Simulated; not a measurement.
# Li3Nb6O11: a listed cell, distorted in several ways

Computed with an electronic-structure code (DFT PBE, scalar-relativistic, plane waves, PAW, unless a step's input says otherwise).

## 1. Starting point

The structure is trigonal, space group P-3m1 (No. 164). Conventional cell: a = 6.058 Å, b = 6.058 Å, c = 7.562 Å, α = 90.00°, β = 90.00°, γ = 120.00°. Around Li (site symmetry -3m) lie 6 O at 2.18 Å. Li (site symmetry 3m) is surrounded by 4 O at 1.98 to 2.00 Å. Around Nb (site symmetry m) lie 5 O at 2.02 to 2.18 Å. O (site symmetry m) has 2 Li at 2.00 to 2.18 Å and 2 Nb at 2.02 Å as nearest neighbours. O (site symmetry 2/m) is surrounded by 4 Nb at 2.18 Å. O (site symmetry 3m) has 1 Li at 1.98 Å and 3 Nb at 2.16 Å as nearest neighbours.

Structure file:

```cif
data_structure
_symmetry_space_group_name_H-M 'P-3m1'
_symmetry_Int_Tables_number 164
_cell_length_a 6.0581
_cell_length_b 6.0581
_cell_length_c 7.5624
_cell_angle_alpha 90.000
_cell_angle_beta 90.000
_cell_angle_gamma 120.000
_cell_volume 240.36
loop_
_atom_site_label
_atom_site_type_symbol
_atom_site_symmetry_multiplicity
_atom_site_Wyckoff_symbol
_atom_site_fract_x
_atom_site_fract_y
_atom_site_fract_z
_atom_site_occupancy
Li1 Li 1 b 0.00000 0.00000 0.50000 1
Li2 Li 2 d 0.33333 0.66667 0.57837 1
Nb1 Nb 6 i 0.15912 0.84088 0.16412 1
O1 O 6 i 0.15933 0.84067 0.68506 1
O2 O 3 e 0.00000 0.50000 0.00000 1
O3 O 2 d 0.33333 0.66667 0.31637 1
```

The structure comes from the Materials Project (structure only).

## 2. A distortion of lower symmetry

What differs from the listed cell: strain xx, yy, zz, yz, xz, xy = -2.9, -2.9, +6.1, +0.0, +0.0, +0.0 %; atoms moved by 0.03 Å root mean square, at most 0.04 Å.

Input file input.yaml:

```yaml
crystal:
  lattice:
    - [5.8830340961, 0.0, 0.0]
    - [-2.941517048, 5.0948569786, 0.0]
    - [0.0, 0.0, 8.0245446307]
  atoms:
    - { symbol: Li, position: [0.0, 0.0, 0.5031650981] }
    - { symbol: Li, position: [0.3333333333, 0.6666666667, 0.5812112052] }
    - { symbol: Li, position: [0.6666666667, 0.3333333333, 0.4197628512] }
    - { symbol: Nb, position: [0.1574551356, 0.8425448644, 0.1628143988] }
    - { symbol: Nb, position: [0.1574551356, 0.3149102711, 0.1628143988] }
    - { symbol: Nb, position: [0.3195213972, 0.1597606986, 0.8366166922] }
    - { symbol: Nb, position: [0.6850897289, 0.8425448644, 0.1628143988] }
    - { symbol: Nb, position: [0.8402393014, 0.6804786028, 0.8366166922] }
    - { symbol: Nb, position: [0.8402393014, 0.1597606986, 0.8366166922] }
    - { symbol: O, position: [0.1571179631, 0.8428820369, 0.6831210224] }
    - { symbol: O, position: [0.0006910176, 0.5003455088, -0.0049374835] }
    - { symbol: O, position: [0.3333333333, 0.6666666667, 0.3219995091] }
    - { symbol: O, position: [0.1571179631, 0.3142359263, 0.6831210224] }
    - { symbol: O, position: [0.3112135871, 0.1556067935, 0.3175479736] }
    - { symbol: O, position: [0.4996544912, 0.5003455088, -0.0049374835] }
    - { symbol: O, position: [0.6857640737, 0.8428820369, 0.6831210224] }
    - { symbol: O, position: [0.6666666667, 0.3333333333, 0.688373526] }
    - { symbol: O, position: [0.4996544912, -0.0006910176, -0.0049374835] }
    - { symbol: O, position: [0.8443932065, 0.6887864129, 0.3175479736] }
    - { symbol: O, position: [0.8443932065, 0.1556067935, 0.3175479736] }
basis:
  ecutwfc: 420
kpoints:
  mp_grid: { grid: [6, 6, 6] }
hamiltonian:
  xc: pbe
scf:
  occupations: { method: gaussian, width: 0.1 }
output:
  forces: true
  stress: true
  eigenvalues: true
```

The run is started by

```bash
$ dft run input.yaml --threads 4 --pin off --max-ram 7168MiB --backend cpu --events-out ev --progress --plain --runs-dir out
```

What time and memory should one allow on 4 threads of Arm Neoverse V1, shared host?

About 24 s, with a peak of 1.1 GiB.
